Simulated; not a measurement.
# Sc2SbP3: a trial structure relaxed, part 2 of 3

Aim: relax a trial structure of Sc2SbP3 and see where it ends.

DFT PBE, scalar-relativistic, plane waves, PAW. Earlier steps stand in the parts before.

## Step 4: Another rough relaxation

The end of the coarse run is made exact in the group found at a tolerance of 0.06 Å and reduced to its primitive cell.

File input.yaml:

```yaml
crystal:
  lattice:
    - [4.4027237451, 0.0, 0.0]
    - [-2.2013618726, 3.8128706091, 0.0]
    - [0.0, 0.0, 6.991580797]
  atoms:
    - { symbol: Sc, position: [0.6666666667, 0.3333333333, 0.2840207802] }
    - { symbol: Sc, position: [0.6666666667, 0.3333333333, 0.7159792198] }
    - { symbol: Sb, position: [0.0, 0.0, 0.0] }
    - { symbol: P, position: [0.0, 0.0, 0.5] }
    - { symbol: P, position: [0.3333333333, 0.6666666667, 0.0] }
    - { symbol: P, position: [0.3333333333, 0.6666666667, 0.5] }
basis:
  ecutwfc: 420
kpoints:
  mp_grid: { grid: [6, 6, 4] }
hamiltonian:
  xc: pbe
scf:
  occupations: { method: gaussian, width: 0.1 }
  lower_state_search: "off"
output:
  forces: true
  stress: true
  eigenvalues: true
relax:
  adjacent_minimum: "off"
  f_tol: 0.04
  max_steps: 70
  cell: { stress_tol: 0.4 }
```

On the command line:

```console
$ dft run input.yaml --threads 1 --pin off --max-ram 2560MiB --backend cpu --events-out ev --progress --plain --runs-dir out
```

The log of the run:

```text
Warning: RAYON_NUM_THREADS=1 ignored (pool sized by the plan → 1); use --threads N
Engine: dft, aarch64-unknown-linux-gnu
Pseudopotentials: kind: paw
Pseudopotential: Sc, paw, valence charge 11, recommended cutoff 420 eV (normal), Sc.paw
Pseudopotential: Sb, paw, valence charge 15, recommended cutoff 420 eV (normal), Sb.paw
Pseudopotential: P, paw, valence charge 5, recommended cutoff 420 eV (normal), P.paw
Functional definition: PBE
  parameter kappa = 0.804
  parameter beta = 0.06672455060314922
  exchange = pbe_x(kappa = kappa, mu = beta*pi^2/3)
  correlation = pbe_c(beta = beta)
Crystal: 6 atoms, lattice volume = 117.368 Å³
Basis set: ecut = 420 eV, 2321 PW (Γ), exchange–correlation on 60×60×96 points (8 copies of the dense FFT grid, shifted against one another)
Bands: 32, of which v1, the nominal top of the filled ones, is band 26 counted from 1 (25 counted from 0)
Symmetry: 12 space group operations
Space group: P-6m2 (ITA 187), of the structure as read, at distance tolerance 4.9e-5 Å
k-points: 21 of 144 (time reversal used)
Non-local potential: Sc, projectors of the file, l = 0: 3, l = 1: 2, l = 2: 3, l = 3: 1
Non-local potential: Sb, projectors of the file, l = 0: 2, l = 1: 2, l = 2: 2, l = 3: 2
Non-local potential: P, projectors of the file, l = 0: 2, l = 1: 2, l = 2: 2
PAW form: soft (Blöchl's): semilocal exchange-correlation on the pseudo side does not see the compensation charge
PAW one-centre angular grid: Sc, 590 points (default); XC on 64 Gauss nodes
PAW one-centre angular grid: Sb, 590 points (default); XC on 64 Gauss nodes
PAW one-centre angular grid: P, 110 points (default); XC on 64 Gauss nodes
Initial density: superposition of atomic densities (neutral atoms: chi_scale 0, normalization atom), corrected by the library's trained network
Initial wavefunctions: pseudopotential atomic-orbital guess
Functional: x = pbe(κ = 0.804, μ = 0.2195149727645171), c = pbe(β = 0.06672455060314922)
SCF iter   1: F=—  HF=-13024.740991 eV  |F-HF|=—  |Δ(HF+E_count)|=         —  Δρ=5.32e-3  dr2=4.14e-2  ethr=1.77e-3  ⟨swp⟩=7.0  Hψ=3145  notcnv=0
preconditioner: auto → Kerker (q_TF=auto, 2.382 Å⁻¹)  [metal: Δε(μ)=0.036 eV  Ē_g=6.574 eV  σ=0.100 eV  W_gap=0.20  n_scr=22 (ndim 8)  ℏωp=17.5 eV  f_vac=0.000  D(μ)=5.18/eV (n_scr^D=36)]
SCF iter   2: F=—  HF=-13024.731104 eV  |F-HF|=—  |Δ(HF+E_count)|=   9.89e-3  Δρ=2.73e-3  dr2=1.17e-2  ethr=7.96e-5  ⟨swp⟩=1.9  Hψ=930  notcnv=0  defer=2
SCF iter   3: F=—  HF=-13024.728418 eV  |F-HF|=—  |Δ(HF+E_count)|=   2.69e-3  Δρ=5.14e-4  dr2=5.42e-4  ethr=2.24e-5  ⟨swp⟩=2.0  Hψ=855  notcnv=0  defer=2
SCF iter   4: F=—  HF=-13024.728287 eV  |F-HF|=—  |Δ(HF+E_count)|=   1.31e-4  Δρ=1.72e-4  dr2=5.71e-5  ethr=1.04e-6  ⟨swp⟩=2.3  Hψ=1155  notcnv=0  defer=2
SCF iter   5: F=—  HF=-13024.728321 eV  |F-HF|=—  |Δ(HF+E_count)|=   3.47e-5  Δρ=6.11e-5  dr2=5.26e-6  ethr=1.10e-7  ⟨swp⟩=2.1  Hψ=935  notcnv=0  defer=2
SCF iter   6: F=—  HF=-13024.728322 eV  |F-HF|=—  |Δ(HF+E_count)|=   3.60e-7  Δρ=1.15e-5  dr2=2.18e-7  ethr=1.01e-8  ⟨swp⟩=2.5  Hψ=918  notcnv=0  defer=2
SCF iter   7: F=-13024.728322 eV  HF=-13024.728322 eV  |F-HF|=1.07e-8  |Δ(HF+E_count)|=   4.17e-8  Δρ=3.58e-6  dr2=2.30e-8  ethr=1.92e-10  ⟨swp⟩=10.5  Hψ=2896  notcnv=0
SCF 1 converged in 7 iterations: F = -13024.728322 eV  dr2 = 2.30e-8
relax step   1: F+E_penalty+E_count = -13024.72832186 eV  Δ(F+E_penalty+E_count) = +0.000e0 eV  max|allowed force component| = 8.712e-2 eV/Å  Δτ_max = 0.0000 Å  P = -0.057 GPa  Ω = 117.368 Å³  (7 SCF iters, dr2 threshold 1.00e-7 eV, accepted)
Crystal: 6 atoms, lattice volume = 118.033 Å³
Initial density: handed on by an earlier stage of this run
Initial wavefunctions: those handed on with the density
iter 1 solved again at ethr=5.81e-5 eV; its pass at ethr=3.10e-3 eV (dr2=3.02e-2 eV) is discarded
SCF iter   1: F=—  HF=-13024.732185 eV  |F-HF|=—  |Δ(HF+E_count)|=         —  Δρ=1.99e-3  dr2=3.03e-2  ethr=5.81e-5  ⟨swp⟩=1.8  Hψ=4050  notcnv=0
preconditioner: auto → Kerker (q_TF=auto, 2.380 Å⁻¹)  [metal: Δε(μ)=0.046 eV  Ē_g=6.546 eV  σ=0.100 eV  W_gap=0.25  n_scr=22 (ndim 8)  ℏωp=17.4 eV  f_vac=0.000  D(μ)=5.89/eV (n_scr^D=54)]
SCF iter   2: F=—  HF=-13024.729380 eV  |F-HF|=—  |Δ(HF+E_count)|=   2.80e-3  Δρ=1.12e-3  dr2=1.15e-2  ethr=5.81e-5  ⟨swp⟩=1.2  Hψ=676  notcnv=0
SCF iter   3: F=—  HF=-13024.727638 eV  |F-HF|=—  |Δ(HF+E_count)|=   1.74e-3  Δρ=1.93e-4  dr2=1.98e-4  ethr=2.21e-5  ⟨swp⟩=2.0  Hψ=753  notcnv=0
SCF iter   4: F=—  HF=-13024.727642 eV  |F-HF|=—  |Δ(HF+E_count)|=   4.43e-6  Δρ=7.36e-5  dr2=8.37e-6  ethr=3.80e-7  ⟨swp⟩=2.1  Hψ=840  notcnv=0
iter 5 did not close the SCF: its close was put off for the readings that it lacked (scf_convergence_deferred on its scf_iter line)
SCF iter   5: F=-13024.727642 eV  HF=-13024.727642 eV  |F-HF|=1.70e-7  |Δ(HF+E_count)|=   2.44e-7  Δρ=1.67e-5  dr2=4.48e-7  ethr=1.61e-8  ⟨swp⟩=2.1  Hψ=890  notcnv=0
SCF iter   6: F=-13024.727642 eV  HF=-13024.727642 eV  |F-HF|=2.47e-8  |Δ(HF+E_count)|=   4.87e-8  Δρ=4.28e-6  dr2=3.91e-8  ethr=8.62e-10  ⟨swp⟩=5.9  Hψ=3135  notcnv=0
SCF 2 converged in 6 iterations: F = -13024.727642 eV  dr2 = 3.91e-8
relax step   2: F+E_penalty+E_count = -13024.72764216 eV  Δ(F+E_penalty+E_count) = +6.797e-4 eV  max|allowed force component| = 8.874e-2 eV/Å  Δτ_max = 0.0158 Å  P = -0.188 GPa  Ω = 118.033 Å³  energy of the carried Pulay correction = -1.265e-4 eV  (6 SCF iters, dr2 threshold 6.00e-7 eV, rejected (line search))
Crystal: 6 atoms, lattice volume = 117.545 Å³
iter 1 solved again at ethr=1.25e-5 eV; its pass at ethr=3.10e-3 eV (dr2=6.51e-3 eV) is discarded
SCF iter   1: F=—  HF=-13024.732381 eV  |F-HF|=—  |Δ(HF+E_count)|=         —  Δρ=9.81e-4  dr2=6.77e-3  ethr=1.25e-5  ⟨swp⟩=2.0  Hψ=3868  notcnv=0
preconditioner: auto → Kerker (q_TF=auto, 2.382 Å⁻¹)  [metal: Δε(μ)=0.015 eV  Ē_g=6.542 eV  σ=0.100 eV  W_gap=0.09  n_scr=22 (ndim 8)  ℏωp=17.5 eV  f_vac=0.000  D(μ)=5.26/eV (n_scr^D=36)]
SCF iter   2: F=—  HF=-13024.731723 eV  |F-HF|=—  |Δ(HF+E_count)|=   6.57e-4  Δρ=5.38e-4  dr2=2.52e-3  ethr=1.25e-5  ⟨swp⟩=1.3  Hψ=681  notcnv=0
SCF iter   3: F=—  HF=-13024.731323 eV  |F-HF|=—  |Δ(HF+E_count)|=   4.00e-4  Δρ=1.02e-4  dr2=6.42e-5  ethr=4.84e-6  ⟨swp⟩=2.0  Hψ=741  notcnv=0
SCF iter   4: F=—  HF=-13024.731355 eV  |F-HF|=—  |Δ(HF+E_count)|=   3.19e-5  Δρ=3.89e-5  dr2=2.63e-6  ethr=1.24e-7  ⟨swp⟩=2.0  Hψ=826  notcnv=0
SCF iter   5: F=—  HF=-13024.731351 eV  |F-HF|=—  |Δ(HF+E_count)|=   4.44e-6  Δρ=1.03e-5  dr2=1.37e-7  ethr=5.06e-9  ⟨swp⟩=2.2  Hψ=954  notcnv=0
SCF iter   6: F=—  HF=-13024.731351 eV  |F-HF|=—  |Δ(HF+E_count)|=   1.49e-8  Δρ=2.42e-6  dr2=1.09e-8  ethr=2.63e-10  ⟨swp⟩=2.2  Hψ=1081  notcnv=0
SCF iter   7: F=-13024.731351 eV  HF=-13024.731351 eV  |F-HF|=3.69e-10  |Δ(HF+E_count)|=   1.44e-9  Δρ=6.76e-7  dr2=6.21e-10  ethr=7.38e-12  ⟨swp⟩=7.1  Hψ=2820  notcnv=0
SCF 3 converged in 7 iterations: F = -13024.731351 eV  dr2 = 6.21e-10
relax step   3: F+E_penalty+E_count = -13024.73135071 eV  Δ(F+E_penalty+E_count) = -3.029e-3 eV  max|allowed force component| = 7.671e-3 eV/Å  Δτ_max = 0.0089 Å  P = -0.037 GPa  Ω = 117.545 Å³  energy of the carried Pulay correction = -3.382e-5 eV  (7 SCF iters, accepted)
Initial wavefunctions: pseudopotential atomic-orbital guess (no wavefunctions were taken with the density)
iter 1 solved again at ethr=1.51e-7 eV; its pass at ethr=3.10e-3 eV (dr2=7.87e-5 eV) is discarded
SCF iter   1: F=—  HF=-13024.731343 eV  |F-HF|=—  |Δ(HF+E_count)|=         —  Δρ=6.41e-6  dr2=6.66e-9  ethr=1.51e-7  ⟨swp⟩=4.5  Hψ=5055  notcnv=0
eigensolver tolerance schedule: the retry pair's looser diagonalisation over-reported the residual by 11825.24 of it (diagonalisation noise at 1.37 of the residual, at the tolerance the schedule requests for it); recorded, not acted on — ethr = c·dr2/N_el stays at c = 1.0e-1
preconditioner: auto → Kerker (q_TF=auto, 2.382 Å⁻¹)  [metal: Δε(μ)=0.020 eV  Ē_g=6.550 eV  σ=0.100 eV  W_gap=0.11  n_scr=22 (ndim 8)  ℏωp=17.5 eV  f_vac=0.000  D(μ)=5.30/eV (n_scr^D=36)]
SCF iter   2: F=—  HF=-13024.731389 eV  |F-HF|=—  |Δ(HF+E_count)|=   4.55e-5  Δρ=3.53e-6  dr2=1.98e-9  ethr=1.28e-11  ⟨swp⟩=4.2  Hψ=1739  notcnv=0
iter 3 did not close the SCF: its close was put off for the readings that it lacked (scf_convergence_deferred on its scf_iter line)
SCF iter   3: F=-13024.731389 eV  HF=-13024.731389 eV  |F-HF|=7.53e-10  |Δ(HF+E_count)|=   8.04e-9  Δρ=1.00e-6  dr2=1.88e-10  ethr=3.82e-12  ⟨swp⟩=2.0  Hψ=1190  notcnv=0
iter 4 did not close the SCF: its close was put off for the readings that it lacked (scf_convergence_deferred on its scf_iter line)
SCF iter   4: F=-13024.731389 eV  HF=-13024.731389 eV  |F-HF|=7.28e-12  |Δ(HF+E_count)|=  7.88e-10  Δρ=1.36e-7  dr2=2.38e-11  ethr=1.00e-12  ⟨swp⟩=2.3  Hψ=938  notcnv=0
iter 5 did not close the SCF: its close was put off for the readings that it lacked (scf_convergence_deferred on its scf_iter line)
SCF iter   5: F=-13024.731389 eV  HF=-13024.731389 eV  |F-HF|=3.64e-12  |Δ(HF+E_count)|=  3.64e-12  Δρ=5.13e-8  dr2=3.84e-12  ethr=1.00e-12  ⟨swp⟩=1.0  Hψ=672  notcnv=0
iter 6 did not close the SCF: its close was put off for the readings that it lacked (scf_convergence_deferred on its scf_iter line)
SCF iter   6: F=-13024.731389 eV  HF=-13024.731389 eV  |F-HF|=1.82e-12  |Δ(HF+E_count)|=  1.82e-12  Δρ=1.34e-8  dr2=4.08e-13  ethr=1.00e-12  ⟨swp⟩=1.0  Hψ=673  notcnv=0
SCF iter   7: F=-13024.731389 eV  HF=-13024.731389 eV  |F-HF|=3.64e-12  |Δ(HF+E_count)|=    0.00e0  Δρ=2.84e-9  dr2=1.72e-14  ethr=1.00e-12  ⟨swp⟩=3.8  Hψ=1966  notcnv=0
SCF 4 converged in 7 iterations: F = -13024.731389 eV  dr2 = 1.72e-14
relax step   4: F+E_penalty+E_count = -13024.73138889 eV  Δ(F+E_penalty+E_count) = -3.818e-5 eV  max|allowed force component| = 7.671e-3 eV/Å  Δτ_max = 0.0000 Å  P = -0.037 GPa  Ω = 117.545 Å³  stress off target by 5.18e-2 GPa  SCF on the basis re-selected at this cell (its energy is not comparable with the rows above)  (7 SCF iters)
basis re-selected at this cell: Δ(F+E_penalty+E_count) = -3.818e-5 eV, ΔP = +0.000 GPa vs the last step (what re-selecting the basis moved, of the pressure what is left beyond the Pulay correction that the steps carried, after the strain that the cell walked since its last selection, with what the two solves' SCF thresholds leave and, on support functions, any second-order correction that the steps lacked; it is no measure of the basis error at this ecutwfc). This SCF's stress stands 5.18e-2 GPa from its target on what of the cell is left free (relax.cell.stress_tol is 4.00e-1 GPa) and its largest allowed force component is 7.67e-3 eV/Å (relax.f_tol is 4.00e-2 eV/Å): within both
SCF converged after 7 iterations
Free energy (F): -13024.731389 eV
Harris-Foulkes:  -13024.731389 eV  (|F-HF|=3.64e-12)
Internal energy: -13024.704882 eV  (E = F + TS)
E sigma→0 (E₀):  -13024.718135 eV
Entropy (-TS):   -0.026507 eV (-4.418 meV/atom)
Fermi energy:    10.921342 eV
--- Per-component energies (eV) ---
  E_band       = -410.661212
  E_kinetic    = 941.217513
  E_local      = -3440.605791  (includes V_loc(G=0)·N_el)
  E_nonlocal   = 630.330292
  E_hartree    = 1374.454793
  E_xc         = -533.577517
  E_vxc        = -539.805171  (∫ρ·V_xc dr)
  E_paw        = -8195.107626  (= ΣΔE_a)
  E_vpaw       = -750.707671  (= ΣTr[D̂ρ^β])
  E_aug_tail   = 0.000028  (compensation charges beyond the density's cutoff)
  E_ewald      = -3801.416574
  E_smearing   = -0.026507  (= −TS)
  E_closure    = 0.000000  (closes the sum)
  Σ components = -13024.731389   (vs F -13024.731389, Δ=0.00e0)
--- Forces (eV/Å), atoms counted from 1 ---
  atom   1  Sc     0.00000000     0.00000000     0.00767113
  atom   2  Sc     0.00000000     0.00000000    -0.00767113
  atom   3  Sb    -0.00000000    -0.00000000    -0.00000000
  atom   4  P     -0.00000000    -0.00000000    -0.00000000
  atom   5  P      0.00000000     0.00000000     0.00000000
  atom   6  P      0.00000000     0.00000000     0.00000000
  max |Σ_I F_I| component: 6.74e-16 eV/Å
--- Stress (GPa, compression-positive) ---
       -0.028913       0.000000      -0.000000
        0.000000      -0.028913      -0.000000
       -0.000000      -0.000000      -0.051753
  P = ⅓ Tr σ = -0.0365 GPa (-0.365 kbar)
--- Band table (eV; the first three rows and the last of 21) ---
  k-point 0: bands = ["-39.2798", "-39.2575", "-18.4538", "-18.4538", "-18.3792", "-18.3792", "-18.3665", "-18.0311", "-17.8859", "-17.8859", "-17.8594", "-17.8594", "-17.8206", "-2.8081", "-1.7419", "4.4272", "4.5148", "5.9584", "6.1431", "6.1431", "7.1818", "7.1818", "9.0035", "9.0035", "9.0228", "10.2327", "10.4598", "10.4598", "10.8630", "11.2486", "11.2486", "12.6200"]
  k-point 1: bands = ["-39.2795", "-39.2578", "-18.4537", "-18.4537", "-18.3792", "-18.3792", "-18.3663", "-18.0239", "-17.8846", "-17.8846", "-17.8607", "-17.8607", "-17.8283", "-2.7002", "-1.9130", "4.5718", "4.9022", "5.8368", "6.2507", "6.2507", "6.9958", "6.9958", "7.9078", "9.0837", "9.0837", "10.2352", "10.2352", "10.7192", "11.2548", "11.5775", "11.5775", "13.0142"]
  k-point 2: bands = ["-39.2791", "-39.2582", "-18.4536", "-18.4536", "-18.3794", "-18.3794", "-18.3661", "-18.0161", "-17.8831", "-17.8831", "-17.8622", "-17.8622", "-17.8366", "-2.5161", "-2.1570", "4.6437", "5.5493", "6.1785", "6.3966", "6.4540", "6.4540", "6.7201", "6.7201", "9.1914", "9.1914", "10.0121", "10.0121", "11.1577", "12.0338", "12.0544", "12.0544", "12.5279"]
  k-point 20: bands = ["-39.2783", "-39.2575", "-18.4498", "-18.4491", "-18.3854", "-18.3843", "-18.3609", "-18.0021", "-17.9009", "-17.8906", "-17.8762", "-17.8757", "-17.8302", "-0.3891", "-0.0437", "0.0350", "0.2749", "4.3733", "4.6992", "7.9502", "8.1467", "8.1748", "8.3151", "10.3441", "10.4937", "11.3277", "11.4741", "11.4778", "11.8727", "12.7175", "12.7931", "12.8134"]
--- Relaxed structure (3 steps of the walk, 2 accepted, 1 SCFs on fresh bases) ---
  F+E_penalty+E_count = -13024.73138889 eV   max|allowed force component| = 7.671e-3 eV/Å   (the final SCF, on the basis selected at the relaxed cell)
  cell:  # Å, volume = 117.5453 Å³
    - [4.393185557905665, 2.8804821133034564e-11, -4.778591155775182e-19]
    - [-2.196592778977778, 3.804610296670815, 2.3892955779147265e-19]
    - [-7.588462982403136e-19, 1.8334749439224527e-34, 7.032591275871839]
  atoms:
    - { symbol: Sc, position: [0.6666666666666666, 0.3333333333333333, 0.2827463976298825] }
    - { symbol: Sc, position: [0.6666666666666666, 0.3333333333333333, 0.7172536023701174] }
    - { symbol: Sb, position: [5.0092259312320625e-34, -1.3469676030463957e-33, 1.9894633912784205e-35] }
    - { symbol: P, position: [-6.018531076210112e-35, 2.693935206090836e-34, 0.49999999999999994] }
    - { symbol: P, position: [0.3333333333333333, 0.6666666666666667, -3.403432592219118e-35] }
    - { symbol: P, position: [0.3333333333333333, 0.6666666666666667, 0.49999999999999994] }
```

Wall time 41 s (1 thread of Arm Neoverse V1, shared host); peak memory 0.38 GiB.

Step by step:

| step | energy from step 1 (eV/cell) | largest force component (eV/Å) | pressure (GPa) | volume (Å³) |
| --- | --- | --- | --- | --- |
| 1 | 0.0000 | 0.0871 | -0.06 | 117.37 |
| 2 | 0.0007 | 0.0887 | -0.19 | 118.03 |
| 3 | -0.0030 | 0.0077 | -0.04 | 117.55 |
| 4 | -0.0031 | 0.0077 | -0.04 | 117.55 |

Step 1 is the start. Step 4 repeats the geometry before it on a plane-wave basis chosen anew for that cell, so its energy need not be comparable with the rows above. Step 2 was tried and not accepted.

|  | before | after | change |
| --- | --- | --- | --- |
| a (Å) | 4.403 | 4.393 | -0.2 % |
| b (Å) | 4.403 | 4.393 | -0.2 % |
| c (Å) | 6.992 | 7.033 | +0.6 % |
| volume (Å³/atom) | 19.56 | 19.59 | +0.2 % |
| shortest distance (Å) | 2.542 | 2.536 | -0.2 % |
| space group (0.01 Å) | P-6m2 | P-6m2 | same |

Forces and stress were held to the start's 12 operations: a distortion of lower symmetry was not tested.

## Step 5: Spin check on a coarse mesh

File input.yaml:

```yaml
crystal:
  lattice:
    - [4.3931855579, 0.0, 0.0]
    - [-2.196592779, 3.8046102967, 0.0]
    - [0.0, 0.0, 7.0325912759]
  atoms:
    - { symbol: Sc, position: [0.6666666667, 0.3333333333, 0.2827463976], spin: 1.0 }
    - { symbol: Sc, position: [0.6666666667, 0.3333333333, 0.7172536024], spin: 1.0 }
    - { symbol: Sb, position: [0.0, 0.0, 0.0] }
    - { symbol: P, position: [0.0, 0.0, 0.5] }
    - { symbol: P, position: [0.3333333333, 0.6666666667, 0.0] }
    - { symbol: P, position: [0.3333333333, 0.6666666667, 0.5] }
basis:
  ecutwfc: 420
kpoints:
  mp_grid: { grid: [6, 6, 4] }
hamiltonian:
  xc: pbe
scf:
  occupations: { method: gaussian, width: 0.1 }
  lower_state_search: "off"
output:
  forces: true
  stress: true
  eigenvalues: true
  populations: true
magnetization:
  spin_polarized: true
```

On the command line:

```console
$ dft run input.yaml --threads 1 --pin off --max-ram 2560MiB --backend cpu --events-out ev --progress --plain --runs-dir out
```

The log of the run, cut to the lines that bear on the results:

```text
[...]
SCF converged after 16 iterations
Magnetization: 0.0000 μB (26.0000 up, 26.0000 down)
Absolute magnetization: 0.0000 μB (∫|ρ↑−ρ↓|, with the PAW one-centre terms)
Spin contamination: 0.0000 ħ² per cell (⟨S²⟩ above its minimum at these occupations)
[...]
        0.000000      -0.000000      -0.051753
  P = ⅓ Tr σ = -0.0365 GPa (-0.365 kbar)
--- Band table (eV; the first three rows and the last of 42) ---
[...]
--- Löwdin populations: 6 sites ---
  site symbol       q [e]    m [muB]
     0     Sc     10.3582     0.0000
     1     Sc     10.3582     0.0000
     2     Sb     14.9049    -0.0000
     3      P      5.2498    -0.0000
     4      P      5.3884    -0.0000
     5      P      5.2663    -0.0000
  spilling = 0.009120 (of n_electrons = 52.000000)
```

Wall time 40 s (1 thread of Arm Neoverse V1, shared host); peak memory 0.42 GiB.

Site by site:

| atom | Löwdin electrons |
| --- | --- |
| Sc1 | 10.36 |
| Sc2 | 10.36 |
| Sb3 | 14.90 |
| P4 | 5.25 |
| P5 | 5.39 |
| P6 | 5.27 |

The Löwdin counts miss 0.47 of the 52 electrons, which the atomic orbitals do not span, so they are no charges.

The same cell is solved with trial moments on Sc. The largest site moment that stays is 0.00 μB and the cell's total 0.00 μB. The workflow keeps spin only above 0.25 μB on a site, so the next run goes without spin.

[end of part 2 of 3]
